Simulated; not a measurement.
# Bi (010): surface energy and levels, part 3 of 3

The task, for Bi: find the bulk's equilibrium cell, then compute energy, relaxation and work function or band edges of the (010) face.

DFT PBE, scalar-relativistic, plane waves, PAW.

## Step 9: All atoms of the slab relaxed

input.yaml reads:

```yaml
crystal:
  lattice:
    - [3.3570388205, 0.0, 0.0]
    - [0.0516604882, 6.358940691, 0.0]
    - [0.0, 0.0, 24.5667594029]
  atoms:
    - { symbol: Bi, position: [0.6280148981, 0.25025393, 0.3052905708] }
    - { symbol: Bi, position: [0.3719851019, 0.74974607, 0.3052905708] }
    - { symbol: Bi, position: [0.1280148981, 0.75025393, 0.4350968569] }
    - { symbol: Bi, position: [0.8719851019, 0.24974607, 0.4350968569] }
    - { symbol: Bi, position: [0.6280148981, 0.25025393, 0.5649031431] }
    - { symbol: Bi, position: [0.3719851019, 0.74974607, 0.5649031431] }
    - { symbol: Bi, position: [0.1280148981, 0.75025393, 0.6947094292] }
    - { symbol: Bi, position: [0.8719851019, 0.24974607, 0.6947094292] }
basis:
  ecutwfc: 420
kpoints:
  mp_grid: { grid: [10, 6, 1] }
hamiltonian:
  xc: pbe
scf:
  occupations: { method: gaussian, width: 0.1 }
output:
  forces: true
  eigenvalues: true
  write_density: true
  write_potential: true
  elf: true
  volumetric_format: npy
relax:
  adjacent_minimum: "off"
  f_tol: 0.02
  max_steps: 60
efield:
  axis: 3
  dipole_correction: true
  ramp_width: 0.04
```

Launch:

```sh
dft run input.yaml --threads 1 --pin off --max-ram 3072MiB --backend cpu --events-out ev --progress --plain --runs-dir out
```

What it wrote:

```text
Warning: RAYON_NUM_THREADS=1 ignored (pool sized by the plan → 1); use --threads N
Engine: dft, x86_64-unknown-linux-gnu
Pseudopotentials: kind: paw
Pseudopotential: Bi, paw, valence charge 15, recommended cutoff 420 eV (normal), Bi.paw
Functional definition: PBE
  parameter kappa = 0.804
  parameter beta = 0.06672455060314922
  exchange = pbe_x(kappa = kappa, mu = beta*pi^2/3)
  correlation = pbe_c(beta = beta)
Crystal: 8 atoms, lattice volume = 524.432 Å³
Basis set: ecut = 420 eV, 10259 PW (Γ), exchange–correlation on 48×90×360 points (8 copies of the dense FFT grid, shifted against one another)
Bands: 72, of which v1, the nominal top of the filled ones, is band 60 counted from 1 (59 counted from 0)
Symmetry: 2 space group operations
k-points: 32 of 60
Non-local potential: Bi, projectors of the file, l = 0: 2, l = 1: 2, l = 2: 2, l = 3: 2
PAW form: soft (Blöchl's): semilocal exchange-correlation on the pseudo side does not see the compensation charge
PAW one-centre angular grid: Bi, 590 points (default); XC on 64 Gauss nodes
Initial density: superposition of atomic densities (neutral atoms: chi_scale 0, normalization atom), corrected by the library's trained network
Initial wavefunctions: pseudopotential atomic-orbital guess
Functional: x = pbe(κ = 0.804, μ = 0.2195149727645171), c = pbe(β = 0.06672455060314922)
SCF iter   1: F=—  HF=-99171.237702 eV  |F-HF|=—  |Δ(HF+E_count)|=         —  Δρ=1.20e-3  dr2=2.14e-2  ethr=1.77e-3  p=0.000 e·Å  D=2.02e-14 V/Å  ΔV_dip=-0.00 eV  dr2_dipole=1.08e-7  V_vac-E_F(+/−)=4.20/4.20 eV  ⟨swp⟩=8.8  Hψ=9930  notcnv=0  defer=6
efield: sawtooth ramp at fractional position 0.9800 (placed from the atoms, in the widest stretch of the axis that holds none; the zero of the levels goes with the place), width 0.0400; the density the first Hamiltonian is built on has a dipole p = 0.000 e·Å; the dipole correction subtracts the counter field D = 2.02e-14 V/Å, which shifts the + side's vacuum level by -0.00 eV against the − side's; the planar-averaged density in the ramp window peaks in size at 5.9e-5 e/Å³
preconditioner: auto → LDOS  [metal: Δε(μ)=0.010 eV  Ē_g=19.190 eV  σ=0.100 eV  W_gap=0.06  n_scr=86 (ndim 8)  ℏωp=17.8 eV  f_vac=0.447  D(μ)=6.44/eV (n_scr^D=28)  β→1.0]
SCF iter   2: F=—  HF=-99171.237505 eV  |F-HF|=—  |Δ(HF+E_count)|=   1.97e-4  Δρ=4.93e-4  dr2=1.95e-3  ethr=1.78e-5  p=0.000 e·Å  D=3.50e-6 V/Å  ΔV_dip=-0.00 eV  dr2_dipole=2.18e-7  V_vac-E_F(+/−)=4.14/4.14 eV  ⟨swp⟩=2.3  Hψ=4615  notcnv=0  defer=29
SCF iter   3: F=—  HF=-99171.237776 eV  |F-HF|=—  |Δ(HF+E_count)|=   2.72e-4  Δρ=3.05e-4  dr2=9.03e-4  ethr=1.63e-6  p=0.000 e·Å  D=1.41e-6 V/Å  ΔV_dip=-0.00 eV  dr2_dipole=7.56e-12  V_vac-E_F(+/−)=4.13/4.13 eV  ⟨swp⟩=2.0  Hψ=4087  notcnv=0  defer=29
SCF iter   4: F=—  HF=-99171.237566 eV  |F-HF|=—  |Δ(HF+E_count)|=   2.10e-4  Δρ=7.45e-5  dr2=5.69e-5  ethr=7.52e-7  p=0.000 e·Å  D=1.13e-6 V/Å  ΔV_dip=-0.00 eV  dr2_dipole=1.19e-9  V_vac-E_F(+/−)=4.14/4.14 eV  ⟨swp⟩=2.0  Hψ=4052  notcnv=0  defer=29
iter 5 did not close the SCF: its close was put off for the readings that it lacked (scf_convergence_deferred on its scf_iter line)
SCF iter   5: F=-99171.237553 eV  HF=-99171.237556 eV  |F-HF|=2.76e-6  |Δ(HF+E_count)|=   1.07e-5  Δρ=1.81e-5  dr2=4.05e-6  ethr=4.74e-8  p=0.000 e·Å  D=3.75e-7 V/Å  ΔV_dip=-0.00 eV  dr2_dipole=1.93e-11  V_vac-E_F(+/−)=4.14/4.14 eV  ⟨swp⟩=3.0  Hψ=4256  notcnv=0  defer=29
SCF iter   6: F=-99171.237555 eV  HF=-99171.237555 eV  |F-HF|=2.63e-8  |Δ(HF+E_count)|=   3.79e-7  Δρ=4.20e-6  dr2=1.15e-7  ethr=3.37e-9  p=0.000 e·Å  D=1.80e-7 V/Å  ΔV_dip=-0.00 eV  dr2_dipole=2.87e-11  V_vac-E_F(+/−)=4.14/4.14 eV  ⟨swp⟩=16.9  Hψ=23486  notcnv=0
SCF 1 converged in 6 iterations: F = -99171.237555 eV  dr2 = 1.15e-7
relax step   1: F+E_penalty+E_count = -99171.23755529 eV  Δ(F+E_penalty+E_count) = +0.000e0 eV  max|allowed force component| = 3.574e-1 eV/Å  Δτ_max = 0.0000 Å  (6 SCF iters, dr2 threshold 1.00e-5 eV, accepted)
[... from here on, the SCF cycles and remarks between the steps are left out ...]
relax step   2: F+E_penalty+E_count = -99171.33299039 eV  Δ(F+E_penalty+E_count) = -9.544e-2 eV  max|allowed force component| = 1.204e-1 eV/Å  Δτ_max = 0.1469 Å  (5 SCF iters, dr2 threshold 7.98e-6 eV, accepted)
relax step   3: F+E_penalty+E_count = -99171.34506214 eV  Δ(F+E_penalty+E_count) = -1.207e-2 eV  max|allowed force component| = 2.588e-2 eV/Å  Δτ_max = 0.0630 Å  (5 SCF iters, dr2 threshold 9.05e-7 eV, accepted)
relax step   4: F+E_penalty+E_count = -99171.34573884 eV  Δ(F+E_penalty+E_count) = -6.767e-4 eV  max|allowed force component| = 1.197e-2 eV/Å  Δτ_max = 0.0072 Å  (5 SCF iters, accepted)
relax step   5: F+E_penalty+E_count = -99171.34756669 eV  Δ(F+E_penalty+E_count) = -1.828e-3 eV  max|allowed force component| = 1.977e-2 eV/Å  Δτ_max = 0.0225 Å  (6 SCF iters, accepted)
relax step   6: F+E_penalty+E_count = -99171.35159271 eV  Δ(F+E_penalty+E_count) = -4.026e-3 eV  max|allowed force component| = 3.000e-2 eV/Å  Δτ_max = 0.0265 Å  (6 SCF iters, accepted)
relax step   7: F+E_penalty+E_count = -99171.36957594 eV  Δ(F+E_penalty+E_count) = -1.798e-2 eV  max|allowed force component| = 3.839e-2 eV/Å  Δτ_max = 0.0798 Å  (8 SCF iters, dr2 threshold 9.00e-7 eV, accepted)
relax step   8: F+E_penalty+E_count = -99171.37780387 eV  Δ(F+E_penalty+E_count) = -8.228e-3 eV  max|allowed force component| = 3.372e-2 eV/Å  Δτ_max = 0.0449 Å  (5 SCF iters, dr2 threshold 1.47e-6 eV, accepted)
relax step   9: F+E_penalty+E_count = -99171.37313088 eV  Δ(F+E_penalty+E_count) = +4.673e-3 eV  max|allowed force component| = 6.184e-2 eV/Å  Δτ_max = 0.1503 Å  (6 SCF iters, dr2 threshold 8.77e-7 eV, rejected (line search))
relax step  10: F+E_penalty+E_count = -99171.38399700 eV  Δ(F+E_penalty+E_count) = -6.193e-3 eV  max|allowed force component| = 8.627e-3 eV/Å  Δτ_max = 0.0561 Å  (6 SCF iters, accepted)
relax step  11: F+E_penalty+E_count = -99171.38433142 eV  Δ(F+E_penalty+E_count) = -3.344e-4 eV  max|allowed force component| = 4.410e-3 eV/Å  Δτ_max = 0.0218 Å  (6 SCF iters, accepted)
WARN: The output density's exchange-correlation potential varies sharply where the density is thin. Do not read a vacuum level from v_tot or v_xc, or from such a field of the output density. On a cell that repeats whose density bears no net charge and no dipole along the vacuum's axis use v_es (v_loc + v_h of the components); under efield.dipole_correction with no amplitude use v_es + v_field, which holds any external_charges[].barrier, or the levels of the report's work_function block, which leave it out; under a non-zero efield.amplitude the vacuum is tilted and has no level; on a cell that repeats and bears such a dipole with no correction it is tilted too, and efield.dipole_correction with no amplitude gives each side of its ramp a level where efield: is served; in a cell that repeats whose density bears a net charge (total_charge, or a fill off its count) it is curved and has none; of a slab under crystal.periodic whose density bears no net charge use v_es, which has a level on each side, short of where the two are joined; of another it falls or rises all the way out and has none; of a slab beside external_charges read slab_vacuum_level instead, which it has where they leave it neutral. The grid or the basis barely resolves most such structure, and the values can differ between equally converged runs; as a rule a tighter scf.convergence.dr2_threshold does not remove it. Where the density itself ripples (under the LDA too) a higher basis.ecutwfc lessens it. The files hold the spikes' plane waves up to the density's cutoff. Files: v_tot_of_output_density and the like, and their columns of v_z.tsv (output.write_potential); v_xc_of_output_density and the like, and their columns of v_comp_z.tsv (output.write_potential_components). Measured: with its Gaussian average of σ = 0.25 Å subtracted twice, the exchange-correlation potential is over 0.1 eV at 3429 of the grid points where the equally averaged density (valence and model cores) is under 1e-3 e/Å³, and 1.05 eV at the most among them, at an averaged density of 1.2e-7 e/Å³. The input density's (outcome.potential() and, of a run that writes arrays, v_tot and v_xc) is over 0.1 eV, so measured, at 82 points of its own thin density, 0.233 eV at the most. See output.write_potential in the manual, Limitations
SCF converged after 6 iterations
Free energy (F): -99171.384331 eV
Harris-Foulkes:  -99171.384331 eV  (|F-HF|=2.56e-9)
Internal energy: -99171.365554 eV  (E = F + TS)
E sigma→0 (E₀):  -99171.374943 eV
Entropy (-TS):   -0.018777 eV (-2.347 meV/atom)
Fermi energy:    3.357523 eV
Dipole field:    D = 0.000001 V/Å  (p = 0.000004 e·Å, saw-weighted, corrected)
Work function:   Φ+ = 4.0911 eV   Φ− = 4.0912 eV
Levels:          The Fermi level and band energies are counted from a zero that moves with the ramp; work functions are not
--- Per-component energies (eV) ---
  E_band       = -1637.118312
  E_kinetic    = 2412.210296
  E_local      = -70084.784399  (includes V_loc(G=0)·N_el)
  E_nonlocal   = 4476.569519
  E_hartree    = 32497.889225
  E_xc         = -1206.724028
  E_vxc        = -1148.984849  (∫ρ·V_xc dr)
  E_paw        = -85304.554810  (= ΣΔE_a)
  E_vpaw       = -2287.891569  (= ΣTr[D̂ρ^β])
  E_aug_tail   = -0.003486  (compensation charges beyond the density's cutoff)
  E_efield     = 0.000000  (sawtooth field / dipole correction)
  E_vefield    = 0.000000  (∫n·V_field dr)
  E_ewald      = 18038.032129
  E_smearing   = -0.018777  (= −TS)
  E_closure    = -0.000000  (closes the sum)
  Σ components = -99171.384331   (vs F -99171.384331, Δ=0.00e0)
--- Forces (eV/Å), atoms counted from 1 ---
  atom   1  Bi    -0.00440985    -0.00161241     0.00026581
  atom   2  Bi     0.00440985     0.00161241     0.00026581
  atom   3  Bi    -0.00135303    -0.00011880     0.00038808
  atom   4  Bi     0.00135303     0.00011880     0.00038808
  atom   5  Bi    -0.00137334    -0.00010013    -0.00065294
  atom   6  Bi     0.00137334     0.00010013    -0.00065294
  atom   7  Bi    -0.00440504    -0.00160881    -0.00000094
  atom   8  Bi     0.00440504     0.00160881    -0.00000094
  max |Σ_I F_I| component: 8.97e-9 eV/Å
--- Band table (eV; the first three rows and the last of 32) ---
  k-point 0: bands = ["-19.5888", "-19.5802", "-19.5783", "-19.5743", "-19.5699", "-19.5502", "-19.5194", "-19.5189", "-19.5151", "-19.5142", "-19.4825", "-19.4718", "-19.4526", "-19.4505", "-19.4430", "-19.4287", "-19.4150", "-19.4085", "-19.4082", "-19.4034", "-19.3988", "-19.3983", "-19.3921", "-19.3887", "-19.3850", "-19.3842", "-19.3625", "-19.3599", "-19.3357", "-19.3352", "-19.3316", "-19.3306", "-19.3063", "-19.3047", "-19.3032", "-19.3029", "-19.2976", "-19.2952", "-19.2368", "-19.2251", "-9.4960", "-9.3024", "-8.2272", "-7.9144", "-7.6108", "-7.4293", "-6.3378", "-6.0342", "-1.2736", "-1.0312", "-0.8396", "-0.0834", "0.2617", "0.2979", "1.1681", "2.3035", "2.8463", "4.6381", "5.1301", "6.2336", "6.4247", "6.6484", "6.7844", "6.8832", "6.9247", "7.0104", "7.2483", "7.3835", "7.4809", "7.7233", "7.7983", "7.8129"]
[... 3 lines left out ...]
--- Relaxed structure (11 steps of the walk, 10 accepted, 0 SCFs on fresh bases) ---
  F+E_penalty+E_count = -99171.38433142 eV   max|allowed force component| = 4.410e-3 eV/Å
  atoms:
    - { symbol: Bi, position: [0.6793401335547754, 0.2506169751096686, 0.3027898431904411] }
    - { symbol: Bi, position: [0.3206598664452246, 0.7493830248903317, 0.3027898431904411] }
    - { symbol: Bi, position: [0.17419616779596128, 0.7498633253953949, 0.4269777902970444] }
    - { symbol: Bi, position: [0.8258038322040387, 0.25013667460460526, 0.4269777902970444] }
    - { symbol: Bi, position: [0.6741952337265513, 0.24986135184385436, 0.5730234743549228] }
    - { symbol: Bi, position: [0.3258047662734486, 0.750138648156146, 0.5730234743549228] }
    - { symbol: Bi, position: [0.17933425835996314, 0.7506166443096791, 0.6972088921575919] }
    - { symbol: Bi, position: [0.8206657416400369, 0.24938335569032088, 0.6972088921575919] }
```

Run time: 22 min. Hardware: 1 thread of an x86-64 CPU, shared host; peak memory 1.3 GiB.

Relaxation path:

| step | energy from step 1 (eV/cell) | largest force component (eV/Å) |
| --- | --- | --- |
| 1 | 0.0000 | 0.3574 |
| 2 | -0.0954 | 0.1204 |
| 3 | -0.1075 | 0.0259 |
| 4 | -0.1082 | 0.0120 |
| 5 | -0.1100 | 0.0198 |
| 6 | -0.1140 | 0.0300 |
| 7 | -0.1320 | 0.0384 |
| 8 | -0.1402 | 0.0337 |
| 9 | -0.1356 | 0.0618 |
| 10 | -0.1464 | 0.0086 |
| 11 | -0.1468 | 0.0044 |

Step 1 is the start. Step 9 was tried and not accepted.

This gives work function 4.09 eV.

Plane-averaged electrostatic potential energy of an electron across the slab, counted from the Fermi level:

z (Å), V (eV) and a bar:
```
     1.64       4.09 ##############################
     2.18       4.09 ##############################
     2.46       4.09 ##############################
     3.00       4.09 ##############################
     3.28       4.09 ##############################
     3.82       4.08 ##############################
     4.37       4.07 ##############################
     4.64       4.04 ##############################
     5.19       3.90 ##############################
     5.46       3.71 #############################
     6.01       2.58 ############################
     6.55      -1.95 ######################
     6.82      -7.79 ##############
     7.37     -18.22 
     7.64     -17.09 ##
     8.19      -4.66 ##################
     8.46      -0.30 ########################
     9.01       2.16 ###########################
     9.55      -1.44 #######################
     9.83      -6.78 ###############
    10.37     -18.02 
    10.65     -17.63 #
    11.19      -5.67 #################
    11.74       1.59 ###########################
    12.01       2.72 ############################
    12.56       2.72 ############################
    12.83       1.60 ###########################
    13.38      -5.67 #################
    13.92     -17.63 #
    14.19     -18.02 
    14.74      -6.78 ###############
    15.01      -1.44 #######################
    15.56       2.16 ###########################
    16.10      -0.30 ########################
    16.38      -4.66 ##################
    16.92     -17.09 ##
    17.20     -18.22 
    17.74      -7.78 ##############
    18.02      -1.95 ######################
    18.56       2.58 ############################
    19.11       3.71 #############################
    19.38       3.90 ##############################
    19.93       4.04 ##############################
    20.20       4.07 ##############################
    20.75       4.08 ##############################
    21.29       4.09 ##############################
    21.56       4.09 ##############################
    22.11       4.09 ##############################
    22.38       4.09 ##############################
    22.93       4.09 ##############################
```

Density in a lattice plane of the grid's cell (edges 3.36 and 24.57 Å, at 0.249 of the third edge), which holds Bi.

Ten even steps from '0' (0.00 e/Å³) to '9' (7.88 e/Å³):
```
000000
000000
000000
000000
000000
400059
000000
000131
000252
000000
200025
100013
000000
000495
000000
000000
000000
000000
000000
000000
```
Columns run along the first of these edges and rows up along the second, over one cell in 6 and 20 even steps from the bottom left corner. Atoms in the plane (fractional): Bi at (0.68, 0.30), Bi at (0.83, 0.43), Bi at (0.67, 0.57), Bi at (0.82, 0.70).

ELF in the same plane.

Ten even steps from ' ' (0.00) to '@' (0.59):
```
            
            
            
..      ::--
@@++::##@@@@
==**++##--++
##==::**####
**==**##++**
##++**##==##
::....::====
##**++####==
##**==****++
**::==######
**++**====--
##::++@@@@@@
      ..--::
            
            
            
            
```
Columns run along the first of these edges and rows up along the second, over one cell in 6 and 20 even steps from the bottom left corner. Atoms in the plane (fractional): Bi at (0.68, 0.30), Bi at (0.83, 0.43), Bi at (0.67, 0.57), Bi at (0.82, 0.70).

Both are smooth fields of the valence electrons: close to the nuclei they are not physical.

Outside the cores ELF peaks at 0.63 beside Bi, off the lines to its neighbours, 1.5 Å from Bi; 0.55 on the Bi–Bi line, 1.5 Å from Bi.

## Step 10: What the (010) slab gives

γ = (E_slab − N E_bulk) / (2A); here N = 8 and A = 21.35 Å².

|  | as cut | relaxed |
| --- | --- | --- |
| surface energy, mean of both faces | 0.31 J/m² | 0.25 J/m² |
| work function | 4.14 eV | 4.09 eV |
| dipole along +c (e·Å/cell) | 0.000 | 0.000 |

Spacings of the planes, from the bottom up:

```csv
plane,atoms,"spacing to the next, as cut (Å)",relaxed (Å),change (%),rumpling (Å)
1,Bi2,3.189,3.051,-4.3,0.000
2,Bi2,3.189,3.588,+12.5,0.000
3,Bi2,3.189,3.051,-4.3,0.000
4,Bi2,,,,0.000
```

## Step 11: Results

The summary covers parts 1 to 3. Changes of volume or cell count from the first structure of part 1.

| quantity | value |
| --- | --- |
| bulk: relaxed cell (conventional) | a = 7.167 Å, b = 6.378 Å, c = 3.357 Å, α = 90.00°, β = 117.47°, γ = 90.00° |
| bulk: space group (0.01 Å) | C2/m (No. 12) |
| bulk: volume | 34.04 Å³/atom |
| surface energy, (010), cut with Bi on top | 0.25 J/m² |
| work function, (010), cut with Bi on top | 4.09 eV |

In words: Relaxation raised the bulk's volume by 8.0 %. The shape changed too: the edges of the input's cell moved by +6.0, +6.0, +1.7 %. The outermost spacing of (010) contracts by 4.3 %, and relaxation gains 0.058 J/m² a face. Another spacing, gap 2 from the bottom, changes more, by +12.5 %. Inner planes relax by over 3 % too, so the slab is too thin to hold a bulk-like region. Spin-orbit coupling is left out for Bi.
